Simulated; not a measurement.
# Be3NbP: one candidate of a structure search

The task: take a trial cell of Be3NbP to zero force and stress.

Method: DFT PBE, scalar-relativistic, plane waves, PAW.

**1. The system as given**

The structure is cubic, space group Pm-3m (No. 221). The conventional cell has a = 3.747 Å, b = 3.747 Å, c = 3.747 Å, α = 90.00°, β = 90.00°, γ = 90.00°. Be (site symmetry 4/mmm) is surrounded by 2 P at 1.87 Å. Around Nb (site symmetry m-3m) lie 12 Be at 2.65 Å. P (site symmetry m-3m) is surrounded by 6 Be at 1.87 Å.

Coordinates:

```cif
data_structure
_symmetry_space_group_name_H-M 'Pm-3m'
_symmetry_Int_Tables_number 221
_cell_length_a 3.7466
_cell_length_b 3.7466
_cell_length_c 3.7466
_cell_angle_alpha 90.000
_cell_angle_beta 90.000
_cell_angle_gamma 90.000
_cell_volume 52.59
loop_
_atom_site_label
_atom_site_type_symbol
_atom_site_symmetry_multiplicity
_atom_site_Wyckoff_symbol
_atom_site_fract_x
_atom_site_fract_y
_atom_site_fract_z
_atom_site_occupancy
Be1 Be 3 c 0.00000 0.50000 0.50000 1
Nb1 Nb 1 a 0.00000 0.00000 0.00000 1
P1 P 1 b 0.50000 0.50000 0.50000 1
```

The cell is invented: species swapped into a database cell of TmRh3C (Pm-3m, No. 221), with Nb on the Tm sites, Be on the Rh sites and P on the C sites. The dimensions are guesses.

**2. The guess as it stands, on a coarse mesh**

Input file input.yaml:

```yaml
crystal:
  lattice:
    - [3.74655254, 0.0, 0.0]
    - [0.0, 3.74655254, 0.0]
    - [0.0, 0.0, 3.74655254]
  atoms:
    - { symbol: Be, position: [0.0, 0.5, 0.5] }
    - { symbol: Be, position: [0.5, 0.5, 0.0] }
    - { symbol: Be, position: [0.5, 0.0, 0.5] }
    - { symbol: Nb, position: [0.0, 0.0, 0.0] }
    - { symbol: P, position: [0.5, 0.5, 0.5] }
basis:
  ecutwfc: 420
kpoints:
  mp_grid: { grid: [4, 4, 4] }
hamiltonian:
  xc: pbe
scf:
  occupations: { method: gaussian, width: 0.1 }
  lower_state_search: "off"
output:
  forces: true
  stress: true
  eigenvalues: true
```

Command:

```bash
$ dft run input.yaml --threads 1 --pin off --max-ram 2048MiB --backend cpu --events-out ev --progress --plain --runs-dir out
```

Standard output, shortened:

```text
Warning: RAYON_NUM_THREADS=1 ignored (pool sized by the plan → 1); use --threads N
[...]
Pseudopotentials: kind: paw
Pseudopotential: Be, paw, valence charge 2, recommended cutoff 420 eV (normal), Be.paw
Pseudopotential: Nb, paw, valence charge 13, recommended cutoff 420 eV (normal), Nb.paw
Pseudopotential: P, paw, valence charge 5, recommended cutoff 420 eV (normal), P.paw
Functional definition: PBE
[...]
Crystal: 5 atoms, lattice volume = 52.589 Å³
Basis set: ecut = 420 eV, 1021 PW (Γ), exchange–correlation on 54×54×54 points (8 copies of the dense FFT grid, shifted against one another)
Bands: 17, of which v1, the nominal top of the filled ones, is band 12 counted from 1 (11 counted from 0)
Symmetry: 48 space group operations
Space group: Pm-3m (ITA 221), of the structure as read, at distance tolerance 3.7e-5 Å
k-points: 10 of 64
[...]
SCF iter   1: F=—  HF=-5581.565130 eV  |F-HF|=—  |Δ(HF+E_count)|=         —  Δρ=6.93e-3  dr2=6.84e-2  ethr=1.77e-3  ⟨swp⟩=5.5  Hψ=947  notcnv=0
[...]
SCF iter   6: F=-5581.553958 eV  HF=-5581.553959 eV  |F-HF|=2.22e-8  |Δ(HF+E_count)|=   3.94e-8  Δρ=5.04e-6  dr2=2.70e-8  ethr=4.17e-10  ⟨swp⟩=6.5  Hψ=730  notcnv=0
[...]
SCF converged after 6 iterations
Free energy (F): -5581.553958 eV
[...]
E sigma→0 (E₀):  -5581.551474 eV
Entropy (-TS):   -0.004970 eV (-0.994 meV/atom)
Fermi energy:    13.542726 eV
[...]
--- Forces (eV/Å), atoms counted from 1 ---
  atom   1  Be     0.00000000     0.00000000    -0.00000000
  atom   2  Be    -0.00000000    -0.00000000     0.00000000
  atom   3  Be    -0.00000000    -0.00000000     0.00000000
  atom   4  Nb    -0.00000000     0.00000000     0.00000000
  atom   5  P      0.00000000     0.00000000     0.00000000
[...]
--- Stress (GPa, compression-positive) ---
       30.609548       0.000000       0.000000
        0.000000      30.609548       0.000000
        0.000000       0.000000      30.609548
  P = ⅓ Tr σ = 30.6095 GPa (306.095 kbar)
--- Band table (eV; the first three rows and the last of 10) ---
  k-point 0: bands = ["-41.5965", "-17.6880", "-17.6880", "-17.6880", "-1.2700", "6.6941", "6.6941", "6.6941", "10.1315", "10.1315", "11.4067", "13.6272", "13.6272", "13.6272", "17.9882", "17.9882", "17.9882"]
[...]
```

Wall time 1.1 s (1 thread of Arm Neoverse V1, shared host); peak memory 0.28 GiB.

Read-out: pressure 30.6 GPa, largest force 0.00 eV/Å, gap on this mesh none (metal). A guess like this is first relaxed loosely on the coarse mesh.

**3. Rough relaxation on the coarse mesh**

Changes to input.yaml since step 2:

```diff
@@ -24 +24,6 @@
   eigenvalues: true
+relax:
+  adjacent_minimum: "off"
+  f_tol: 0.04
+  max_steps: 70
+  cell: { stress_tol: 0.4 }
```

Command:

```bash
$ dft run input.yaml --threads 1 --pin off --max-ram 2048MiB --backend cpu --events-out ev --progress --plain --runs-dir out
```

Standard output:

```text
Warning: RAYON_NUM_THREADS=1 ignored (pool sized by the plan → 1); use --threads N
Engine: dft, aarch64-unknown-linux-gnu
[... 5 set-up lines as earlier in the session ...]
  parameter kappa = 0.804
  parameter beta = 0.06672455060314922
  exchange = pbe_x(kappa = kappa, mu = beta*pi^2/3)
  correlation = pbe_c(beta = beta)
Crystal: 5 atoms, lattice volume = 52.589 Å³
Basis set: ecut = 420 eV, 1021 PW (Γ), exchange–correlation on 54×54×54 points (8 copies of the dense FFT grid, shifted against one another)
Bands: 17, of which v1, the nominal top of the filled ones, is band 12 counted from 1 (11 counted from 0)
[... 2 set-up lines as earlier in the session ...]
k-points: 10 of 64
Non-local potential: Be, projectors of the file, l = 0: 2, l = 1: 2, l = 2: 1
Non-local potential: Nb, projectors of the file, l = 0: 3, l = 1: 2, l = 2: 2, l = 3: 1
Non-local potential: P, projectors of the file, l = 0: 2, l = 1: 2, l = 2: 2
PAW form: soft (Blöchl's): semilocal exchange-correlation on the pseudo side does not see the compensation charge
PAW one-centre angular grid: Be, 110 points (default); XC on 64 Gauss nodes
PAW one-centre angular grid: Nb, 590 points (default); XC on 64 Gauss nodes
PAW one-centre angular grid: P, 110 points (default); XC on 64 Gauss nodes
Initial density: superposition of atomic densities (neutral atoms: chi_scale 0, normalization atom), corrected by the library's trained network
Initial wavefunctions: pseudopotential atomic-orbital guess
Functional: x = pbe(κ = 0.804, μ = 0.2195149727645171), c = pbe(β = 0.06672455060314922)
SCF iter   1: F=—  HF=-5581.565130 eV  |F-HF|=—  |Δ(HF+E_count)|=         —  Δρ=6.93e-3  dr2=6.84e-2  ethr=1.77e-3  ⟨swp⟩=5.5  Hψ=947  notcnv=0
preconditioner: auto → Resta (q_TF=auto, 2.394 Å⁻¹)  ε∞=8.6  [insulator: Δε(μ)=0.165 eV  Ē_g=7.429 eV  σ=0.100 eV  W_gap=0.71  n_scr=18 (ndim 8)  ℏωp=20.5 eV  f_vac=0.000  D(μ)=1.35/eV (n_scr^D=6)  ε∞_Penn≈8.6]
SCF iter   2: F=—  HF=-5581.554174 eV  |F-HF|=—  |Δ(HF+E_count)|=   1.10e-2  Δρ=2.01e-3  dr2=2.02e-3  ethr=2.85e-4  ⟨swp⟩=1.4  Hψ=258  notcnv=0
SCF iter   3: F=—  HF=-5581.553826 eV  |F-HF|=—  |Δ(HF+E_count)|=   3.48e-4  Δρ=9.50e-4  dr2=3.88e-4  ethr=8.42e-6  ⟨swp⟩=2.3  Hψ=237  notcnv=0
SCF iter   4: F=—  HF=-5581.553731 eV  |F-HF|=—  |Δ(HF+E_count)|=   9.49e-5  Δρ=1.59e-4  dr2=2.16e-5  ethr=1.62e-6  ⟨swp⟩=2.4  Hψ=277  notcnv=0
SCF iter   5: F=—  HF=-5581.553959 eV  |F-HF|=—  |Δ(HF+E_count)|=   2.27e-4  Δρ=2.15e-5  dr2=3.71e-7  ethr=8.99e-8  ⟨swp⟩=2.1  Hψ=210  notcnv=0
SCF iter   6: F=-5581.553958 eV  HF=-5581.553959 eV  |F-HF|=2.21e-8  |Δ(HF+E_count)|=   3.96e-8  Δρ=5.03e-6  dr2=2.69e-8  ethr=4.17e-10  ⟨swp⟩=6.5  Hψ=727  notcnv=0
SCF 1 converged in 6 iterations: F = -5581.553958 eV  dr2 = 2.69e-8
relax step   1: F+E_penalty+E_count = -5581.55395850 eV  Δ(F+E_penalty+E_count) = +0.000e0 eV  max|allowed force component| = 9.256e-30 eV/Å  Δτ_max = 0.0000 Å  P = +30.610 GPa  Ω = 52.589 Å³  (6 SCF iters, dr2 threshold 1.00e-7 eV, accepted)
Crystal: 5 atoms, lattice volume = 58.285 Å³
Basis set: ecut = 420 eV, 1141 PW (Γ), exchange–correlation on 54×54×54 points (8 copies of the dense FFT grid, shifted against one another)
Initial density: handed on by an earlier stage of this run
Initial wavefunctions: those handed on with the density
iter 1 solved again at ethr=1.69e-3 eV; its pass at ethr=3.10e-3 eV (dr2=4.06e-1 eV) is discarded
SCF iter   1: F=—  HF=-5582.360944 eV  |F-HF|=—  |Δ(HF+E_count)|=         —  Δρ=1.54e-2  dr2=4.07e-1  ethr=1.69e-3  ⟨swp⟩=1.1  Hψ=1050  notcnv=0
preconditioner: auto → Resta (q_TF=auto, 2.353 Å⁻¹)  ε∞=9.1  [insulator: Δε(μ)=0.113 eV  Ē_g=6.855 eV  σ=0.100 eV  W_gap=0.54  n_scr=18 (ndim 8)  ℏωp=19.5 eV  f_vac=0.000  D(μ)=2.87/eV (n_scr^D=26)  ε∞_Penn≈9.1]
SCF iter   2: F=—  HF=-5582.291917 eV  |F-HF|=—  |Δ(HF+E_count)|=   6.90e-2  Δρ=5.12e-3  dr2=1.54e-2  ethr=1.69e-3  ⟨swp⟩=2.0  Hψ=246  notcnv=0
SCF iter   3: F=—  HF=-5582.289020 eV  |F-HF|=—  |Δ(HF+E_count)|=   2.90e-3  Δρ=2.40e-3  dr2=3.67e-3  ethr=6.44e-5  ⟨swp⟩=1.4  Hψ=277  notcnv=0
SCF iter   4: F=—  HF=-5582.287881 eV  |F-HF|=—  |Δ(HF+E_count)|=   1.14e-3  Δρ=3.82e-4  dr2=1.34e-4  ethr=1.53e-5  ⟨swp⟩=2.3  Hψ=287  notcnv=0
SCF iter   5: F=—  HF=-5582.288087 eV  |F-HF|=—  |Δ(HF+E_count)|=   2.07e-4  Δρ=5.01e-5  dr2=1.52e-6  ethr=5.58e-7  ⟨swp⟩=2.1  Hψ=206  notcnv=0
SCF iter   6: F=-5582.288087 eV  HF=-5582.288087 eV  |F-HF|=2.18e-9  |Δ(HF+E_count)|=   3.30e-7  Δρ=7.12e-6  dr2=2.25e-8  ethr=2.08e-9  ⟨swp⟩=6.1  Hψ=803  notcnv=0
SCF 2 converged in 6 iterations: F = -5582.288087 eV  dr2 = 2.25e-8
relax step   2: F+E_penalty+E_count = -5582.28808704 eV  Δ(F+E_penalty+E_count) = -7.341e-1 eV  max|allowed force component| = 2.051e-30 eV/Å  Δτ_max = 0.0000 Å  P = +12.228 GPa  Ω = 58.285 Å³  energy of the carried Pulay correction = -1.229e-3 eV  (6 SCF iters, dr2 threshold 5.00e-7 eV, accepted)
Crystal: 5 atoms, lattice volume = 62.803 Å³
Basis set: ecut = 420 eV, 1237 PW (Γ), exchange–correlation on 54×54×54 points (8 copies of the dense FFT grid, shifted against one another)
iter 1 solved again at ethr=7.09e-4 eV; its pass at ethr=3.10e-3 eV (dr2=1.70e-1 eV) is discarded
SCF iter   1: F=—  HF=-5582.523854 eV  |F-HF|=—  |Δ(HF+E_count)|=         —  Δρ=9.49e-3  dr2=1.70e-1  ethr=7.09e-4  ⟨swp⟩=1.1  Hψ=1048  notcnv=0
preconditioner: auto → Kerker (q_TF=auto, 2.324 Å⁻¹)  [metal: Δε(μ)=0.056 eV  Ē_g=6.526 eV  σ=0.100 eV  W_gap=0.30  n_scr=18 (ndim 8)  ℏωp=18.7 eV  f_vac=0.000  D(μ)=5.58/eV (n_scr^D=80)]
SCF iter   2: F=—  HF=-5582.495397 eV  |F-HF|=—  |Δ(HF+E_count)|=   2.85e-2  Δρ=3.07e-3  dr2=6.40e-3  ethr=7.09e-4  ⟨swp⟩=2.0  Hψ=231  notcnv=0
SCF iter   3: F=—  HF=-5582.494013 eV  |F-HF|=—  |Δ(HF+E_count)|=   1.38e-3  Δρ=1.72e-3  dr2=2.53e-3  ethr=2.67e-5  ⟨swp⟩=1.0  Hψ=170  notcnv=0
SCF iter   4: F=—  HF=-5582.493251 eV  |F-HF|=—  |Δ(HF+E_count)|=   7.62e-4  Δρ=2.24e-4  dr2=2.74e-5  ethr=1.05e-5  ⟨swp⟩=2.6  Hψ=288  notcnv=0
SCF iter   5: F=—  HF=-5582.493438 eV  |F-HF|=—  |Δ(HF+E_count)|=   1.88e-4  Δρ=2.93e-5  dr2=5.39e-7  ethr=1.14e-7  ⟨swp⟩=2.5  Hψ=248  notcnv=0
SCF iter   6: F=-5582.493438 eV  HF=-5582.493438 eV  |F-HF|=1.93e-8  |Δ(HF+E_count)|=   5.89e-8  Δρ=8.35e-6  dr2=5.18e-8  ethr=2.08e-9  ⟨swp⟩=6.5  Hψ=741  notcnv=0
SCF 3 converged in 6 iterations: F = -5582.493438 eV  dr2 = 5.18e-8
relax step   3: F+E_penalty+E_count = -5582.49343836 eV  Δ(F+E_penalty+E_count) = -2.054e-1 eV  max|allowed force component| = 2.761e-31 eV/Å  Δτ_max = 0.0000 Å  P = +3.016 GPa  Ω = 62.803 Å³  energy of the carried Pulay correction = -2.118e-3 eV  (6 SCF iters, dr2 threshold 5.00e-7 eV, accepted)
Crystal: 5 atoms, lattice volume = 64.949 Å³
Basis set: ecut = 420 eV, 1309 PW (Γ), exchange–correlation on 54×54×54 points (8 copies of the dense FFT grid, shifted against one another)
iter 1 solved again at ethr=1.11e-4 eV; its pass at ethr=3.10e-3 eV (dr2=2.66e-2 eV) is discarded
SCF iter   1: F=—  HF=-5582.515457 eV  |F-HF|=—  |Δ(HF+E_count)|=         —  Δρ=3.81e-3  dr2=2.85e-2  ethr=1.11e-4  ⟨swp⟩=1.2  Hψ=1020  notcnv=0
preconditioner: auto → Kerker (q_TF=auto, 2.311 Å⁻¹)  [metal: Δε(μ)=0.055 eV  Ē_g=6.366 eV  σ=0.100 eV  W_gap=0.30  n_scr=18 (ndim 8)  ℏωp=18.4 eV  f_vac=0.000  D(μ)=6.46/eV (n_scr^D=80)]
SCF iter   2: F=—  HF=-5582.510667 eV  |F-HF|=—  |Δ(HF+E_count)|=   4.79e-3  Δρ=1.29e-3  dr2=1.15e-3  ethr=1.11e-4  ⟨swp⟩=1.8  Hψ=195  notcnv=0
SCF iter   3: F=—  HF=-5582.510410 eV  |F-HF|=—  |Δ(HF+E_count)|=   2.57e-4  Δρ=7.18e-4  dr2=4.55e-4  ethr=4.79e-6  ⟨swp⟩=1.3  Hψ=173  notcnv=0
SCF iter   4: F=—  HF=-5582.510432 eV  |F-HF|=—  |Δ(HF+E_count)|=   2.20e-5  Δρ=9.82e-5  dr2=6.34e-6  ethr=1.90e-6  ⟨swp⟩=2.7  Hψ=292  notcnv=0
SCF iter   5: F=-5582.510431 eV  HF=-5582.510431 eV  |F-HF|=1.13e-7  |Δ(HF+E_count)|=   7.20e-7  Δρ=1.57e-5  dr2=2.08e-7  ethr=2.08e-9  ⟨swp⟩=6.8  Hψ=789  notcnv=0
SCF 4 converged in 5 iterations: F = -5582.510431 eV  dr2 = 2.08e-7
relax step   4: F+E_penalty+E_count = -5582.51043124 eV  Δ(F+E_penalty+E_count) = -1.699e-2 eV  max|allowed force component| = 8.291e-31 eV/Å  Δτ_max = 0.0000 Å  P = -0.346 GPa  Ω = 64.949 Å³  energy of the carried Pulay correction = -2.517e-3 eV  (5 SCF iters, dr2 threshold 5.00e-7 eV, accepted)
Initial wavefunctions: pseudopotential atomic-orbital guess (no wavefunctions were taken with the density)
iter 1 solved again at ethr=1.18e-6 eV; its pass at ethr=3.10e-3 eV (dr2=2.84e-4 eV) is discarded
SCF iter   1: F=—  HF=-5582.517231 eV  |F-HF|=—  |Δ(HF+E_count)|=         —  Δρ=2.60e-4  dr2=6.30e-6  ethr=1.18e-6  ⟨swp⟩=3.0  Hψ=1415  notcnv=0
preconditioner: auto → Kerker (q_TF=auto, 2.311 Å⁻¹)  [metal: Δε(μ)=0.050 eV  Ē_g=6.391 eV  σ=0.100 eV  W_gap=0.28  n_scr=18 (ndim 8)  ℏωp=18.4 eV  f_vac=0.000  D(μ)=6.53/eV (n_scr^D=80)]
SCF iter   2: F=—  HF=-5582.517411 eV  |F-HF|=—  |Δ(HF+E_count)|=   1.80e-4  Δρ=1.39e-4  dr2=1.34e-6  ethr=2.62e-8  ⟨swp⟩=2.1  Hψ=248  notcnv=0
SCF iter   3: F=—  HF=-5582.517420 eV  |F-HF|=—  |Δ(HF+E_count)|=   8.74e-6  Δρ=2.75e-5  dr2=2.02e-7  ethr=5.57e-9  ⟨swp⟩=2.0  Hψ=252  notcnv=0
SCF iter   4: F=—  HF=-5582.517420 eV  |F-HF|=—  |Δ(HF+E_count)|=   2.89e-7  Δρ=2.91e-6  dr2=4.64e-9  ethr=8.42e-10  ⟨swp⟩=2.3  Hψ=256  notcnv=0
SCF iter   5: F=-5582.517420 eV  HF=-5582.517420 eV  |F-HF|=7.73e-11  |Δ(HF+E_count)|=  3.67e-10  Δρ=6.53e-7  dr2=2.64e-10  ethr=1.33e-11  ⟨swp⟩=6.0  Hψ=707  notcnv=0
SCF 5 converged in 5 iterations: F = -5582.517420 eV  dr2 = 2.64e-10
relax step   5: F+E_penalty+E_count = -5582.51742004 eV  Δ(F+E_penalty+E_count) = -6.989e-3 eV  max|allowed force component| = 1.929e-30 eV/Å  Δτ_max = 0.0000 Å  P = -0.202 GPa  Ω = 64.949 Å³  stress off target by 2.02e-1 GPa  SCF on the basis re-selected at this cell (its energy is not comparable with the rows above)  (5 SCF iters)
basis re-selected at this cell: Δ(F+E_penalty+E_count) = -6.989e-3 eV, ΔP = +0.144 GPa vs the last step (what re-selecting the basis moved, of the pressure what is left beyond the Pulay correction that the steps carried, after the strain that the cell walked since its last selection, with what the two solves' SCF thresholds leave and, on support functions, any second-order correction that the steps lacked; it is no measure of the basis error at this ecutwfc). This SCF's stress stands 2.02e-1 GPa from its target on what of the cell is left free (relax.cell.stress_tol is 4.00e-1 GPa) and its largest allowed force component is 1.93e-30 eV/Å (relax.f_tol is 4.00e-2 eV/Å): within both
SCF converged after 5 iterations
Free energy (F): -5582.517420 eV
Harris-Foulkes:  -5582.517420 eV  (|F-HF|=7.73e-11)
Internal energy: -5582.484793 eV  (E = F + TS)
E sigma→0 (E₀):  -5582.501107 eV
Entropy (-TS):   -0.032627 eV (-6.525 meV/atom)
Fermi energy:    10.494066 eV
--- Per-component energies (eV) ---
  E_band       = -125.118499
  E_kinetic    = 522.780757
  E_local      = -1090.465027  (includes V_loc(G=0)·N_el)
  E_nonlocal   = 170.130814
  E_hartree    = 362.134292
  E_xc         = -293.562064
  E_vxc        = -332.444490  (∫ρ·V_xc dr)
  E_paw        = -3821.757491  (= ΣΔE_a)
  E_vpaw       = -119.389334  (= ΣTr[D̂ρ^β])
  E_aug_tail   = 0.000004  (compensation charges beyond the density's cutoff)
  E_ewald      = -1431.746077
  E_smearing   = -0.032627  (= −TS)
  E_closure    = -0.000000  (closes the sum)
  Σ components = -5582.517420   (vs F -5582.517420, Δ=0.00e0)
--- Forces (eV/Å), atoms counted from 1 ---
  atom   1  Be     0.00000000    -0.00000000    -0.00000000
  atom   2  Be    -0.00000000    -0.00000000     0.00000000
  atom   3  Be    -0.00000000     0.00000000     0.00000000
  atom   4  Nb     0.00000000     0.00000000    -0.00000000
  atom   5  P      0.00000000     0.00000000    -0.00000000
  max |Σ_I F_I| component: 2.84e-30 eV/Å
--- Stress (GPa, compression-positive) ---
       -0.201576       0.000000      -0.000000
        0.000000      -0.201576       0.000000
       -0.000000       0.000000      -0.201576
  P = ⅓ Tr σ = -0.2016 GPa (-2.016 kbar)
--- Band table (eV; the first three rows and the last of 10) ---
  k-point 0: bands = ["-44.8276", "-20.8633", "-20.8633", "-20.8633", "-3.0852", "4.5908", "4.5908", "4.5908", "7.7889", "7.7889", "7.8306", "10.7042", "10.7042", "10.7042", "14.1261", "14.1261", "14.6205"]
  k-point 1: bands = ["-44.8270", "-20.8792", "-20.8617", "-20.8617", "-2.8892", "3.2279", "4.6699", "4.6699", "8.0306", "8.4873", "9.7767", "10.4452", "10.4452", "10.8333", "12.3122", "12.7879", "12.7879"]
  k-point 2: bands = ["-44.8264", "-20.8951", "-20.8601", "-20.8601", "-2.6609", "2.3150", "4.7485", "4.7485", "8.3562", "9.6418", "10.7212", "10.7212", "10.9741", "11.1484", "11.1801", "11.1801", "11.3085"]
  k-point 9: bands = ["-44.8241", "-20.8886", "-20.8886", "-20.8886", "-2.3222", "3.8484", "3.8484", "3.8484", "7.6399", "7.6399", "7.6399", "11.7877", "11.7877", "11.7990", "11.7990", "11.7990", "12.8510"]
--- Relaxed structure (4 steps of the walk, 4 accepted, 1 SCFs on fresh bases) ---
  F+E_penalty+E_count = -5582.51742004 eV   max|allowed force component| = 1.929e-30 eV/Å   (the final SCF, on the basis selected at the relaxed cell)
  cell:  # Å, volume = 64.9486 Å³
    - [4.019665743058729, 1.157062599401394e-33, -1.4123486258839727e-33]
    - [1.157062599401394e-33, 4.01966574305873, 3.8518598887744713e-34]
    - [-1.4123486258839727e-33, 3.8518598887744713e-34, 4.019665743058729]
  atoms:
    - { symbol: Be, position: [1.4393509197350106e-34, 0.5, 0.5] }
    - { symbol: Be, position: [0.5, 0.5, -8.567564998368416e-37] }
    - { symbol: Be, position: [0.5, 9.681348448217311e-35, 0.5] }
    - { symbol: Nb, position: [-1.7066589476855763e-33, 1.99624264463239e-34, -1.036675364809193e-34] }
    - { symbol: P, position: [0.5, 0.5, 0.5] }
```

Wall time 5.7 s (1 thread of Arm Neoverse V1, shared host); peak memory 0.3 GiB.

The steps of the relaxation:

| step | energy from step 1 (eV/cell) | largest force component (eV/Å) | pressure (GPa) | volume (Å³) |
| --- | --- | --- | --- | --- |
| 1 | 0.0000 | 0.0000 | 30.61 | 52.59 |
| 2 | -0.7341 | 0.0000 | 12.23 | 58.29 |
| 3 | -0.9395 | 0.0000 | 3.02 | 62.80 |
| 4 | -0.9565 | 0.0000 | -0.35 | 64.95 |
| 5 | -0.9635 | 0.0000 | -0.20 | 64.95 |

Step 1 is the start. Step 5 repeats the geometry before it on a plane-wave basis chosen anew for that cell, so its energy need not be comparable with the rows above.

|  | before | after | change |
| --- | --- | --- | --- |
| a (Å) | 3.747 | 4.020 | +7.3 % |
| b (Å) | 3.747 | 4.020 | +7.3 % |
| c (Å) | 3.747 | 4.020 | +7.3 % |
| volume (Å³/atom) | 10.52 | 12.99 | +23.5 % |
| shortest distance (Å) | 1.873 | 2.010 | +7.3 % |
| space group (0.01 Å) | Pm-3m | Pm-3m | same |

Forces and stress were held to the start's 48 operations: a distortion of lower symmetry was not tested.

**4. Spin check on a coarse mesh**

Input file input.yaml:

```yaml
crystal:
  lattice:
    - [4.0196657431, 0.0, 0.0]
    - [0.0, 4.0196657431, 0.0]
    - [0.0, 0.0, 4.0196657431]
  atoms:
    - { symbol: Be, position: [0.0, 0.5, 0.5] }
    - { symbol: Be, position: [0.5, 0.5, 0.0] }
    - { symbol: Be, position: [0.5, 0.0, 0.5] }
    - { symbol: Nb, position: [0.0, 0.0, 0.0], spin: 1.0 }
    - { symbol: P, position: [0.5, 0.5, 0.5] }
basis:
  ecutwfc: 420
kpoints:
  mp_grid: { grid: [4, 4, 4] }
hamiltonian:
  xc: pbe
scf:
  occupations: { method: gaussian, width: 0.1 }
  lower_state_search: "off"
output:
  forces: true
  stress: true
  eigenvalues: true
  populations: true
magnetization:
  spin_polarized: true
```

Command:

```bash
$ dft run input.yaml --threads 1 --pin off --max-ram 2048MiB --backend cpu --events-out ev --progress --plain --runs-dir out
```

Standard output, shortened:

```text
[...]
SCF converged after 18 iterations
Magnetization: 0.8417 μB (12.4208 up, 11.5792 down)
Absolute magnetization: 0.8419 μB (∫|ρ↑−ρ↓|, with the PAW one-centre terms)
Spin contamination: 0.0053 ħ² per cell (⟨S²⟩ above its minimum at these occupations)
Per-site moments (μB) at R_I (Å): [(0.010096161168027733, 0.829056059514375), (0.010096161168027749, 0.829056059514375), (0.010096161168027917, 0.829056059514375), (0.5070294187133922, 1.172462323332825), (0.04714153724373046, 0.829056059514375)]
Free energy (F): -5582.522541 eV
[...]
E sigma→0 (E₀):  -5582.513424 eV
Entropy (-TS):   -0.018234 eV (-3.647 meV/atom)
Fermi energy:    10.533817 eV
[...]
--- Forces (eV/Å), atoms counted from 1 ---
  atom   1  Be     0.00000000    -0.00000000    -0.00000000
  atom   2  Be    -0.00000000    -0.00000000     0.00000000
  atom   3  Be    -0.00000000     0.00000000     0.00000000
  atom   4  Nb    -0.00000000     0.00000000    -0.00000000
  atom   5  P      0.00000000    -0.00000000    -0.00000000
[...]
--- Stress (GPa, compression-positive) ---
       -0.080897       0.000000       0.000000
        0.000000      -0.080897       0.000000
        0.000000      -0.000000      -0.080897
  P = ⅓ Tr σ = -0.0809 GPa (-0.809 kbar)
--- Band table (eV; the first three rows and the last of 20) ---
  k-point 0 ↑: bands = ["-44.9344", "-20.9993", "-20.9993", "-20.9993", "-3.1353", "4.5468", "4.5468", "4.5468", "7.7162", "7.7162", "7.7414", "10.4936", "10.4936", "10.4936", "14.0648", "14.0648", "14.5540", "14.5540"]
[...]
--- Löwdin populations: 5 sites ---
  site symbol       q [e]    m [muB]
     0     Be      0.6354    -0.0003
     1     Be      0.6354    -0.0003
     2     Be      0.6354    -0.0003
     3     Nb     14.0987     0.7260
     4      P      6.2530     0.1062
  spilling = 0.072582 (of n_electrons = 24.000000)
```

It took 4.3 s on 1 thread of Arm Neoverse V1, shared host; peak memory 0.3 GiB.

Site by site:

```tsv
atom	moment in the atom's sphere (μB)	Löwdin electrons
Be1	0.01	0.64
Be2	0.01	0.64
Be3	0.01	0.64
Nb4	0.51	14.10
P5	0.05	6.25
```

The Löwdin counts miss 1.74 of the 24 electrons, which the atomic orbitals do not span, so they are no charges.

The same cell is solved with trial moments on Nb. The largest site moment that stays is 0.51 μB and the cell's total 0.84 μB. The workflow keeps spin only above 0.25 μB on a site, so spin is kept from here on.

(Continued in part 2 of 2.)
